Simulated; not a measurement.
# CsLiMoO4: one candidate structure, part 2 of 2

Aim: relax CsLiMoO4 from this start, structure listed in a database for this formula (F-43m, No. 216), and see where it ends.

DFT PBE, scalar-relativistic, plane waves, PAW. The steps go on from the part before.

## (3) Full relaxation

Input file input.yaml:

```yaml
crystal:
  lattice:
    - [0.0, 4.19603097, 4.19603097]
    - [4.19603097, 0.0, 4.19603097]
    - [4.19603097, 4.19603097, 0.0]
  atoms:
    - { symbol: Cs, position: [0.75, 0.75, 0.75] }
    - { symbol: Li, position: [0.5, 0.5, 0.5] }
    - { symbol: Mo, position: [0.25, 0.25, 0.25] }
    - { symbol: O, position: [0.88636748, 0.37121084, 0.37121084] }
    - { symbol: O, position: [0.37121084, 0.37121084, 0.88636748] }
    - { symbol: O, position: [0.37121084, 0.88636748, 0.37121084] }
    - { symbol: O, position: [0.37121084, 0.37121084, 0.37121084] }
basis:
  ecutwfc: 420
kpoints:
  mp_grid: { grid: [6, 6, 6] }
hamiltonian:
  xc: pbe
scf:
  occupations: { method: gaussian, width: 0.02 }
output:
  forces: true
  stress: true
  eigenvalues: true
relax:
  adjacent_minimum: "off"
  f_tol: 0.01
  max_steps: 80
  cell: { stress_tol: 0.05 }
```

On the command line:

```sh
$ dft run input.yaml --threads 1 --pin off --max-ram 2560MiB --backend cpu --events-out ev --progress --plain --runs-dir out
```

The program printed:

```text
Warning: RAYON_NUM_THREADS=1 ignored (pool sized by the plan → 1); use --threads N
Engine: dft, aarch64-unknown-linux-gnu
Pseudopotentials: kind: paw
Pseudopotential: Cs, paw, valence charge 9, recommended cutoff 420 eV (normal), Cs.paw
Pseudopotential: Li, paw, valence charge 3, recommended cutoff 420 eV (normal), Li.paw
Pseudopotential: Mo, paw, valence charge 14, recommended cutoff 420 eV (normal), Mo.paw
Pseudopotential: O, paw, valence charge 6, recommended cutoff 420 eV (normal), O.paw
Functional definition: PBE
  parameter kappa = 0.804
  parameter beta = 0.06672455060314922
  exchange = pbe_x(kappa = kappa, mu = beta*pi^2/3)
  correlation = pbe_c(beta = beta)
Crystal: 7 atoms, lattice volume = 147.756 Å³
Basis set: ecut = 420 eV, 2891 PW (Γ), exchange–correlation on 80×80×80 points (8 copies of the dense FFT grid, shifted against one another)
Bands: 32, of which v1, the nominal top of the filled ones, is band 25 counted from 1 (24 counted from 0)
Symmetry: 24 space group operations
Space group: F-43m (ITA 216), of the structure as read, at distance tolerance 5.3e-5 Å
k-points: 16 of 216 (time reversal used)
Non-local potential: Cs, projectors of the file, l = 0: 3, l = 1: 2, l = 2: 2, l = 3: 2
Non-local potential: Li, projectors of the file, l = 0: 3, l = 1: 2, l = 2: 1
Non-local potential: Mo, projectors of the file, l = 0: 3, l = 1: 2, l = 2: 2, l = 3: 1
Non-local potential: O, projectors of the file, l = 0: 2, l = 1: 2, l = 2: 1
PAW form: soft (Blöchl's): semilocal exchange-correlation on the pseudo side does not see the compensation charge
PAW one-centre angular grid: Cs, 194 points (default); XC on 64 Gauss nodes
PAW one-centre angular grid: Li, 110 points (default); XC on 64 Gauss nodes
PAW one-centre angular grid: Mo, 590 points (default); XC on 64 Gauss nodes
PAW one-centre angular grid: O, 110 points (default); XC on 64 Gauss nodes
Initial density: superposition of atomic densities (neutral atoms: chi_scale 0, normalization atom), corrected by the library's trained network
Initial wavefunctions: pseudopotential atomic-orbital guess
Functional: x = pbe(κ = 0.804, μ = 0.2195149727645171), c = pbe(β = 0.06672455060314922)
SCF iter   1: F=—  HF=-13106.729823 eV  |F-HF|=—  |Δ(HF+E_count)|=         —  Δρ=1.29e-3  dr2=1.91e-3  ethr=1.77e-3  ⟨swp⟩=6.4  Hψ=2302  notcnv=0
preconditioner: auto → Resta (q_TF=auto, 2.278 Å⁻¹)  ε∞=3.5  [insulator: Δε(μ)=4.495 eV  Ē_g=12.158 eV  σ=0.020 eV  W_gap=1.00  n_scr=26 (ndim 8)  ℏωp=19.3 eV  f_vac=0.200  D(μ)=0.00/eV (n_scr^D=0)  ε∞_Penn≈3.5]
SCF iter   2: F=—  HF=-13106.731981 eV  |F-HF|=—  |Δ(HF+E_count)|=   2.16e-3  Δρ=7.34e-4  dr2=9.56e-4  ethr=3.81e-6  ⟨swp⟩=2.0  Hψ=1104  notcnv=0  defer=16
SCF iter   3: F=—  HF=-13106.732485 eV  |F-HF|=—  |Δ(HF+E_count)|=   5.04e-4  Δρ=4.18e-4  dr2=2.51e-4  ethr=1.91e-6  ⟨swp⟩=2.1  Hψ=746  notcnv=0  defer=16
SCF iter   4: F=—  HF=-13106.733120 eV  |F-HF|=—  |Δ(HF+E_count)|=   6.35e-4  Δρ=1.45e-4  dr2=4.94e-5  ethr=5.02e-7  ⟨swp⟩=2.0  Hψ=794  notcnv=0  defer=16
SCF iter   5: F=—  HF=-13106.733497 eV  |F-HF|=—  |Δ(HF+E_count)|=   3.77e-4  Δρ=3.84e-5  dr2=5.23e-6  ethr=9.89e-8  ⟨swp⟩=2.0  Hψ=791  notcnv=0  defer=16
SCF iter   6: F=—  HF=-13106.733494 eV  |F-HF|=—  |Δ(HF+E_count)|=   3.53e-6  Δρ=1.21e-5  dr2=2.17e-7  ethr=1.05e-8  ⟨swp⟩=2.0  Hψ=775  notcnv=0  defer=16
SCF iter   7: F=-13106.733493 eV  HF=-13106.733493 eV  |F-HF|=6.72e-9  |Δ(HF+E_count)|=   1.09e-7  Δρ=3.41e-6  dr2=1.76e-8  ethr=2.00e-10  ⟨swp⟩=8.8  Hψ=2138  notcnv=0
SCF 1 converged in 7 iterations: F = -13106.733493 eV  dr2 = 1.76e-8
relax step   1: F+E_penalty+E_count = -13106.73349340 eV  Δ(F+E_penalty+E_count) = +0.000e0 eV  max|allowed force component| = 2.365e-1 eV/Å  Δτ_max = 0.0000 Å  P = +2.456 GPa  Ω = 147.756 Å³  (7 SCF iters, dr2 threshold 1.00e-7 eV, accepted)
Crystal: 7 atoms, lattice volume = 151.123 Å³
Initial density: handed on by an earlier stage of this run
Initial wavefunctions: those handed on with the density
iter 1 solved again at ethr=3.45e-5 eV; its pass at ethr=3.10e-3 eV (dr2=1.73e-2 eV) is discarded
SCF iter   1: F=—  HF=-13106.760745 eV  |F-HF|=—  |Δ(HF+E_count)|=         —  Δρ=3.20e-3  dr2=1.74e-2  ethr=3.45e-5  ⟨swp⟩=1.9  Hψ=2428  notcnv=0
preconditioner: auto → Resta (q_TF=auto, 2.269 Å⁻¹)  ε∞=3.5  [insulator: Δε(μ)=4.353 eV  Ē_g=12.012 eV  σ=0.020 eV  W_gap=1.00  n_scr=26 (ndim 8)  ℏωp=19.1 eV  f_vac=0.210  D(μ)=0.00/eV (n_scr^D=0)  ε∞_Penn≈3.5]
SCF iter   2: F=—  HF=-13106.758628 eV  |F-HF|=—  |Δ(HF+E_count)|=   2.12e-3  Δρ=2.13e-3  dr2=7.26e-3  ethr=3.45e-5  ⟨swp⟩=2.1  Hψ=908  notcnv=0
SCF iter   3: F=—  HF=-13106.757398 eV  |F-HF|=—  |Δ(HF+E_count)|=   1.23e-3  Δρ=6.01e-4  dr2=7.36e-4  ethr=1.45e-5  ⟨swp⟩=2.1  Hψ=798  notcnv=0
SCF iter   4: F=—  HF=-13106.757168 eV  |F-HF|=—  |Δ(HF+E_count)|=   2.30e-4  Δρ=1.32e-4  dr2=7.83e-5  ethr=1.47e-6  ⟨swp⟩=2.6  Hψ=835  notcnv=0
SCF iter   5: F=—  HF=-13106.757431 eV  |F-HF|=—  |Δ(HF+E_count)|=   2.63e-4  Δρ=5.05e-5  dr2=7.69e-6  ethr=1.57e-7  ⟨swp⟩=2.9  Hψ=934  notcnv=0
SCF iter   6: F=-13106.757422 eV  HF=-13106.757423 eV  |F-HF|=5.65e-7  |Δ(HF+E_count)|=   7.96e-6  Δρ=1.08e-5  dr2=2.95e-7  ethr=1.40e-9  ⟨swp⟩=5.0  Hψ=2437  notcnv=0
SCF 2 converged in 6 iterations: F = -13106.757422 eV  dr2 = 2.95e-7
relax step   2: F+E_penalty+E_count = -13106.75742228 eV  Δ(F+E_penalty+E_count) = -2.393e-2 eV  max|allowed force component| = 4.284e-2 eV/Å  Δτ_max = 0.0011 Å  P = +0.559 GPa  Ω = 151.123 Å³  energy of the carried Pulay correction = -6.684e-3 eV  (6 SCF iters, dr2 threshold 7.00e-7 eV, accepted)
Crystal: 7 atoms, lattice volume = 153.681 Å³
Basis set: ecut = 420 eV, 2975 PW (Γ), exchange–correlation on 80×80×80 points (8 copies of the dense FFT grid, shifted against one another)
iter 1 solved again at ethr=1.91e-5 eV; its pass at ethr=3.10e-3 eV (dr2=9.53e-3 eV) is discarded
SCF iter   1: F=—  HF=-13106.760250 eV  |F-HF|=—  |Δ(HF+E_count)|=         —  Δρ=1.88e-3  dr2=9.59e-3  ethr=1.91e-5  ⟨swp⟩=1.8  Hψ=2412  notcnv=0
preconditioner: auto → Resta (q_TF=auto, 2.263 Å⁻¹)  ε∞=3.5  [insulator: Δε(μ)=4.362 eV  Ē_g=11.998 eV  σ=0.020 eV  W_gap=1.00  n_scr=26 (ndim 8)  ℏωp=18.9 eV  f_vac=0.213  D(μ)=0.00/eV (n_scr^D=0)  ε∞_Penn≈3.5]
SCF iter   2: F=—  HF=-13106.759087 eV  |F-HF|=—  |Δ(HF+E_count)|=   1.16e-3  Δρ=1.53e-3  dr2=3.51e-3  ethr=1.91e-5  ⟨swp⟩=2.0  Hψ=813  notcnv=0
SCF iter   3: F=—  HF=-13106.758456 eV  |F-HF|=—  |Δ(HF+E_count)|=   6.31e-4  Δρ=4.32e-4  dr2=4.57e-4  ethr=7.02e-6  ⟨swp⟩=2.0  Hψ=778  notcnv=0
SCF iter   4: F=—  HF=-13106.758583 eV  |F-HF|=—  |Δ(HF+E_count)|=   1.26e-4  Δρ=7.86e-5  dr2=3.11e-5  ethr=9.15e-7  ⟨swp⟩=2.8  Hψ=901  notcnv=0
SCF iter   5: F=—  HF=-13106.758565 eV  |F-HF|=—  |Δ(HF+E_count)|=   1.80e-5  Δρ=2.54e-5  dr2=2.46e-6  ethr=6.23e-8  ⟨swp⟩=2.4  Hψ=731  notcnv=0
SCF iter   6: F=-13106.758562 eV  HF=-13106.758562 eV  |F-HF|=3.32e-7  |Δ(HF+E_count)|=   2.36e-6  Δρ=1.04e-5  dr2=2.04e-7  ethr=1.40e-9  ⟨swp⟩=6.6  Hψ=2169  notcnv=0
SCF 3 converged in 6 iterations: F = -13106.758562 eV  dr2 = 2.04e-7
relax step   3: F+E_penalty+E_count = -13106.75856187 eV  Δ(F+E_penalty+E_count) = -1.140e-3 eV  max|allowed force component| = 3.925e-3 eV/Å  Δτ_max = 0.0090 Å  P = +0.034 GPa  Ω = 153.681 Å³  energy of the carried Pulay correction = -1.166e-2 eV  (6 SCF iters, dr2 threshold 7.00e-7 eV, accepted)
Basis set: ecut = 420 eV, 2975 PW (Γ), exchange–correlation on 90×90×90 points (8 copies of the dense FFT grid, shifted against one another)
Initial wavefunctions: pseudopotential atomic-orbital guess (no wavefunctions were taken with the density)
iter 1 solved again at ethr=2.29e-7 eV; its pass at ethr=3.10e-3 eV (dr2=1.15e-4 eV) is discarded
SCF iter   1: F=—  HF=-13106.771958 eV  |F-HF|=—  |Δ(HF+E_count)|=         —  Δρ=3.04e-4  dr2=2.04e-5  ethr=2.29e-7  ⟨swp⟩=3.0  Hψ=3650  notcnv=0
preconditioner: auto → Resta (q_TF=auto, 2.263 Å⁻¹)  ε∞=3.5  [insulator: Δε(μ)=4.395 eV  Ē_g=12.018 eV  σ=0.020 eV  W_gap=1.00  n_scr=26 (ndim 8)  ℏωp=18.9 eV  f_vac=0.209  D(μ)=0.00/eV (n_scr^D=0)  ε∞_Penn≈3.5]
SCF iter   2: F=—  HF=-13106.772854 eV  |F-HF|=—  |Δ(HF+E_count)|=   8.97e-4  Δρ=1.49e-4  dr2=9.66e-6  ethr=4.08e-8  ⟨swp⟩=2.0  Hψ=928  notcnv=0
SCF iter   3: F=—  HF=-13106.773132 eV  |F-HF|=—  |Δ(HF+E_count)|=   2.77e-4  Δρ=7.91e-5  dr2=3.24e-6  ethr=1.93e-8  ⟨swp⟩=2.0  Hψ=836  notcnv=0
SCF iter   4: F=—  HF=-13106.773315 eV  |F-HF|=—  |Δ(HF+E_count)|=   1.84e-4  Δρ=1.26e-5  dr2=4.24e-8  ethr=6.48e-9  ⟨swp⟩=2.0  Hψ=811  notcnv=0
SCF iter   5: F=—  HF=-13106.773317 eV  |F-HF|=—  |Δ(HF+E_count)|=   2.06e-6  Δρ=1.64e-6  dr2=1.51e-9  ethr=8.49e-11  ⟨swp⟩=2.0  Hψ=816  notcnv=0
SCF iter   6: F=—  HF=-13106.773317 eV  |F-HF|=—  |Δ(HF+E_count)|=   7.25e-9  Δρ=4.65e-7  dr2=2.93e-10  ethr=3.03e-12  ⟨swp⟩=2.0  Hψ=810  notcnv=0
SCF iter   7: F=-13106.773317 eV  HF=-13106.773317 eV  |F-HF|=0.00e0  |Δ(HF+E_count)|=  1.04e-10  Δρ=6.98e-8  dr2=8.34e-12  ethr=1.00e-12  ⟨swp⟩=4.1  Hψ=1708  notcnv=0
SCF 4 converged in 7 iterations: F = -13106.773317 eV  dr2 = 8.34e-12
relax step   4: F+E_penalty+E_count = -13106.77331736 eV  Δ(F+E_penalty+E_count) = -1.476e-2 eV  max|allowed force component| = 3.423e-3 eV/Å  Δτ_max = 0.0000 Å  P = +0.200 GPa  Ω = 153.681 Å³  stress off target by 2.00e-1 GPa  SCF on the basis re-selected at this cell (its energy is not comparable with the rows above)  (7 SCF iters)
basis re-selected at this cell: Δ(F+E_penalty+E_count) = -1.476e-2 eV, ΔP = +0.166 GPa vs the last step (what re-selecting the basis moved, of the pressure what is left beyond the Pulay correction that the steps carried, after the strain that the cell walked since its last selection, with what the two solves' SCF thresholds leave and, on support functions, any second-order correction that the steps lacked; it is no measure of the basis error at this ecutwfc). The dense FFT grid was sized anew with the basis: this SCF ran on 45×45×45 points, the steps before it on 40×40×40, so part of this shift can come from that change (see relax.cell in the input reference). This SCF's stress stands 2.00e-1 GPa from its target on what of the cell is left free (relax.cell.stress_tol is 5.00e-2 GPa) and its largest allowed force component is 3.42e-3 eV/Å (relax.f_tol is 1.00e-2 eV/Å): not within both, so this SCF does not close the relaxation
Crystal: 7 atoms, lattice volume = 154.523 Å³
iter 1 solved again at ethr=2.21e-6 eV; its pass at ethr=3.10e-3 eV (dr2=1.10e-3 eV) is discarded
SCF iter   1: F=—  HF=-13106.772423 eV  |F-HF|=—  |Δ(HF+E_count)|=         —  Δρ=6.09e-4  dr2=9.84e-4  ethr=2.21e-6  ⟨swp⟩=3.0  Hψ=2352  notcnv=0
preconditioner: auto → Resta (q_TF=auto, 2.261 Å⁻¹)  ε∞=3.5  [insulator: Δε(μ)=4.382 eV  Ē_g=12.007 eV  σ=0.020 eV  W_gap=1.00  n_scr=26 (ndim 8)  ℏωp=18.9 eV  f_vac=0.210  D(μ)=0.00/eV (n_scr^D=0)  ε∞_Penn≈3.5]
SCF iter   2: F=—  HF=-13106.772305 eV  |F-HF|=—  |Δ(HF+E_count)|=   1.18e-4  Δρ=5.00e-4  dr2=3.79e-4  ethr=1.97e-6  ⟨swp⟩=2.0  Hψ=704  notcnv=0
SCF iter   3: F=—  HF=-13106.772238 eV  |F-HF|=—  |Δ(HF+E_count)|=   6.68e-5  Δρ=1.38e-4  dr2=4.76e-5  ethr=7.57e-7  ⟨swp⟩=2.1  Hψ=673  notcnv=0
SCF iter   4: F=—  HF=-13106.772283 eV  |F-HF|=—  |Δ(HF+E_count)|=   4.48e-5  Δρ=2.75e-5  dr2=3.20e-6  ethr=9.52e-8  ⟨swp⟩=2.4  Hψ=852  notcnv=0
SCF iter   5: F=—  HF=-13106.772281 eV  |F-HF|=—  |Δ(HF+E_count)|=   1.50e-6  Δρ=9.66e-6  dr2=2.75e-7  ethr=6.40e-9  ⟨swp⟩=2.3  Hψ=766  notcnv=0
SCF iter   6: F=-13106.772281 eV  HF=-13106.772281 eV  |F-HF|=3.06e-8  |Δ(HF+E_count)|=   2.35e-7  Δρ=2.56e-6  dr2=1.59e-8  ethr=2.01e-10  ⟨swp⟩=6.0  Hψ=2086  notcnv=0
SCF 5 converged in 6 iterations: F = -13106.772281 eV  dr2 = 1.59e-8
relax step   5: F+E_penalty+E_count = -13106.77228091 eV  Δ(F+E_penalty+E_count) = +1.036e-3 eV  max|allowed force component| = 3.205e-4 eV/Å  Δτ_max = 0.0026 Å  P = +0.025 GPa  Ω = 154.523 Å³  energy of the carried Pulay correction = -1.660e-3 eV  (6 SCF iters, dr2 threshold 1.00e-7 eV, accepted)
iter 1 solved again at ethr=1.51e-7 eV; its pass at ethr=3.10e-3 eV (dr2=7.56e-5 eV) is discarded
SCF iter   1: F=—  HF=-13106.773567 eV  |F-HF|=—  |Δ(HF+E_count)|=         —  Δρ=4.61e-5  dr2=2.88e-7  ethr=1.51e-7  ⟨swp⟩=3.1  Hψ=3667  notcnv=0
preconditioner: auto → Resta (q_TF=auto, 2.261 Å⁻¹)  ε∞=3.5  [insulator: Δε(μ)=4.392 eV  Ē_g=12.014 eV  σ=0.020 eV  W_gap=1.00  n_scr=26 (ndim 8)  ℏωp=18.9 eV  f_vac=0.209  D(μ)=0.00/eV (n_scr^D=0)  ε∞_Penn≈3.5]
SCF iter   2: F=—  HF=-13106.773720 eV  |F-HF|=—  |Δ(HF+E_count)|=   1.53e-4  Δρ=2.31e-5  dr2=1.22e-7  ethr=5.76e-10  ⟨swp⟩=3.0  Hψ=1021  notcnv=0
SCF iter   3: F=—  HF=-13106.773751 eV  |F-HF|=—  |Δ(HF+E_count)|=   3.08e-5  Δρ=1.11e-5  dr2=5.25e-8  ethr=2.43e-10  ⟨swp⟩=2.1  Hψ=751  notcnv=0
SCF iter   4: F=—  HF=-13106.773758 eV  |F-HF|=—  |Δ(HF+E_count)|=   7.17e-6  Δρ=1.90e-6  dr2=1.41e-9  ethr=1.05e-10  ⟨swp⟩=2.1  Hψ=712  notcnv=0
SCF iter   5: F=—  HF=-13106.773758 eV  |F-HF|=—  |Δ(HF+E_count)|=   1.89e-7  Δρ=3.21e-7  dr2=2.07e-10  ethr=2.82e-12  ⟨swp⟩=2.0  Hψ=783  notcnv=0
SCF iter   6: F=-13106.773758 eV  HF=-13106.773758 eV  |F-HF|=1.09e-11  |Δ(HF+E_count)|=   2.20e-9  Δρ=1.30e-7  dr2=1.96e-11  ethr=1.00e-12  ⟨swp⟩=4.0  Hψ=1681  notcnv=0
SCF 6 converged in 6 iterations: F = -13106.773758 eV  dr2 = 1.96e-11
relax step   6: F+E_penalty+E_count = -13106.77375838 eV  Δ(F+E_penalty+E_count) = -1.477e-3 eV  max|allowed force component| = 2.767e-4 eV/Å  Δτ_max = 0.0000 Å  P = +0.033 GPa  Ω = 154.523 Å³  stress off target by 3.32e-2 GPa  SCF on the basis re-selected at this cell (its energy is not comparable with the rows above)  (6 SCF iters)
basis re-selected at this cell: Δ(F+E_penalty+E_count) = -1.477e-3 eV, ΔP = +0.008 GPa vs the last step (what re-selecting the basis moved, of the pressure what is left beyond the Pulay correction that the steps carried, after the strain that the cell walked since its last selection, with what the two solves' SCF thresholds leave and, on support functions, any second-order correction that the steps lacked; it is no measure of the basis error at this ecutwfc). This SCF's stress stands 3.32e-2 GPa from its target on what of the cell is left free (relax.cell.stress_tol is 5.00e-2 GPa) and its largest allowed force component is 2.77e-4 eV/Å (relax.f_tol is 1.00e-2 eV/Å): within both
SCF converged after 6 iterations
Free energy (F): -13106.773758 eV
Harris-Foulkes:  -13106.773758 eV  (|F-HF|=1.09e-11)
Internal energy: -13106.773758 eV  (E = F + TS)
E sigma→0 (E₀):  -13106.773758 eV
Fermi energy:    3.958084 eV
--- Per-component energies (eV) ---
  E_band       = -564.121127
  E_kinetic    = 1300.367436
  E_local      = -4890.848187  (includes V_loc(G=0)·N_el)
  E_nonlocal   = 329.493427
  E_hartree    = 1879.230339
  E_xc         = -662.307634
  E_vxc        = -743.471021  (∫ρ·V_xc dr)
  E_paw        = -8919.572351  (= ΣΔE_a)
  E_vpaw       = -318.133215  (= ΣTr[D̂ρ^β])
  E_aug_tail   = 0.009831  (compensation charges beyond the density's cutoff)
  E_ewald      = -2143.146620
  E_smearing   = -0.000000  (= −TS)
  E_closure    = -0.000000  (closes the sum)
  Σ components = -13106.773758   (vs F -13106.773758, Δ=0.00e0)
--- Forces (eV/Å), atoms counted from 1 ---
  atom   1  Cs    -0.00000000     0.00000000    -0.00000000
  atom   2  Li     0.00000000    -0.00000000     0.00000000
  atom   3  Mo     0.00000000    -0.00000000     0.00000000
  atom   4  O     -0.00027670     0.00027670     0.00027670
  atom   5  O      0.00027670     0.00027670    -0.00027670
  atom   6  O      0.00027670    -0.00027670     0.00027670
  atom   7  O     -0.00027670    -0.00027670    -0.00027670
  max |Σ_I F_I| component: 7.95e-17 eV/Å
--- Stress (GPa, compression-positive) ---
        0.033212      -0.000000      -0.000000
       -0.000000       0.033212      -0.000000
       -0.000000      -0.000000       0.033212
  P = ⅓ Tr σ = 0.0332 GPa (0.332 kbar)
--- Band table (eV; the first three rows and the last of 16) ---
  k-point 0: bands = ["-58.5110", "-39.9353", "-32.8269", "-32.8269", "-32.8269", "-17.5097", "-14.1311", "-13.6478", "-13.6478", "-13.6478", "-4.3301", "-4.3301", "-4.3301", "-1.2260", "-1.2260", "-1.2260", "-1.2210", "-1.2210", "-0.4689", "0.5633", "0.5633", "0.5633", "1.7580", "1.7580", "1.7580", "6.3175", "6.3175", "6.3992", "8.4164", "8.4164", "8.4164", "9.5622"]
  k-point 1: bands = ["-58.5110", "-39.9353", "-32.8269", "-32.8269", "-32.8269", "-17.5080", "-14.1197", "-13.6626", "-13.6474", "-13.6474", "-4.3399", "-4.3399", "-4.3246", "-1.4010", "-1.3003", "-1.3003", "-1.1310", "-1.1310", "-0.3536", "0.6192", "0.6192", "0.6483", "1.6818", "1.6818", "1.7589", "6.3546", "6.3546", "6.6885", "8.2323", "8.3985", "8.3985", "9.4427"]
  k-point 2: bands = ["-58.5110", "-39.9353", "-32.8269", "-32.8269", "-32.8269", "-17.5046", "-14.0944", "-13.6946", "-13.6467", "-13.6467", "-4.3591", "-4.3591", "-4.3130", "-1.6525", "-1.3546", "-1.3546", "-1.0455", "-1.0455", "-0.2320", "0.7730", "0.7730", "0.8369", "1.4855", "1.4855", "1.7612", "6.4339", "6.4339", "7.3911", "7.9304", "8.3644", "8.3644", "9.2279"]
  k-point 15: bands = ["-58.5110", "-39.9353", "-32.8270", "-32.8269", "-32.8269", "-17.5015", "-14.0460", "-13.7516", "-13.6458", "-13.6439", "-4.3802", "-4.3518", "-4.3399", "-1.6153", "-1.5608", "-1.4588", "-1.1163", "-0.9972", "0.0026", "0.7751", "1.0361", "1.1948", "1.3953", "1.4626", "1.4744", "6.2417", "6.6394", "7.6747", "8.1233", "8.1708", "8.5062", "9.0019"]
--- Relaxed structure (4 steps of the walk, 4 accepted, 2 SCFs on fresh bases) ---
  F+E_penalty+E_count = -13106.77375838 eV   max|allowed force component| = 2.767e-4 eV/Å   (the final SCF, on the basis selected at the relaxed cell)
  cell:  # Å, volume = 154.5230 Å³
    - [-2.5476860164477963e-35, 4.259131272940653, 4.259131272940653]
    - [4.259131272940653, -5.732293537007537e-35, 4.259131272940653]
    - [4.259131272940653, 4.259131272940653, 7.834134500576969e-34]
  atoms:
    - { symbol: Cs, position: [0.75, 0.75, 0.75] }
    - { symbol: Li, position: [0.49999999999999994, 0.49999999999999994, 0.49999999999999994] }
    - { symbol: Mo, position: [0.24999999999999997, 0.24999999999999997, 0.24999999999999997] }
    - { symbol: O, position: [0.888984519473929, 0.3703384935086904, 0.3703384935086903] }
    - { symbol: O, position: [0.3703384935086904, 0.3703384935086904, 0.888984519473929] }
    - { symbol: O, position: [0.3703384935086904, 0.888984519473929, 0.3703384935086903] }
    - { symbol: O, position: [0.3703384935086904, 0.3703384935086904, 0.3703384935086904] }
```

It took 51 s on 1 thread of Arm Neoverse V1, shared host; peak memory 0.42 GiB.

Relaxation path:

```
step  E - E(step 1) (eV/cell)  largest force component (eV/Å)  pressure (GPa)  volume (Å³)
   1                   0.0000                          0.2365            2.46       147.76
   2                  -0.0239                          0.0428            0.56       151.12
   3                  -0.0251                          0.0039            0.03       153.68
   4                  -0.0398                          0.0034            0.20       153.68
   5                  -0.0388                          0.0003            0.03       154.52
   6                  -0.0403                          0.0003            0.03       154.52
```

Step 1 is the start. Steps 4, 6 each repeat the geometry before them on a plane-wave basis chosen anew, so the energy can jump there without any move.

Lengths and angles in the start's conventional setting:

|  | before | after | change |
| --- | --- | --- | --- |
| a (Å) | 8.392 | 8.518 | +1.5 % |
| b (Å) | 8.392 | 8.518 | +1.5 % |
| c (Å) | 8.392 | 8.518 | +1.5 % |
| volume (Å³/atom) | 21.11 | 22.07 | +4.6 % |
| shortest distance (Å) | 1.762 | 1.775 | +0.8 % |
| space group (0.01 Å) | F-43m | F-43m | same |

The run keeps the 24 symmetry operations of the start, so it could not have lowered the symmetry.

## (4) Results

What follows sums up all 2 parts. Changes of volume or cell count from the first structure of part 1.

Formation energies count from the elements, computed with the same settings in runs not shown here.

```
                          quantity                                                                      value
               cell (conventional)  a = 8.518 Å, b = 8.518 Å, c = 8.518 Å, α = 90.00°, β = 90.00°, γ = 90.00°
                       space group                                                            F-43m (No. 216)
                            volume                                                              22.07 Å³/atom
                   gap on the mesh                                                                    4.39 eV
formation energy from the elements                                                             -2.204 eV/atom
```

In words: The space group stayed F-43m, and from the first guess the volume went from 21.11 to 22.07 Å³/atom. With -2.20 eV/atom it lies under the elements, which doesn't yet make it stable against other compounds of them.

The gaps are Kohn-Sham values of a semilocal functional, not quasiparticle or optical gaps. Such gaps usually fall short of the measured ones.
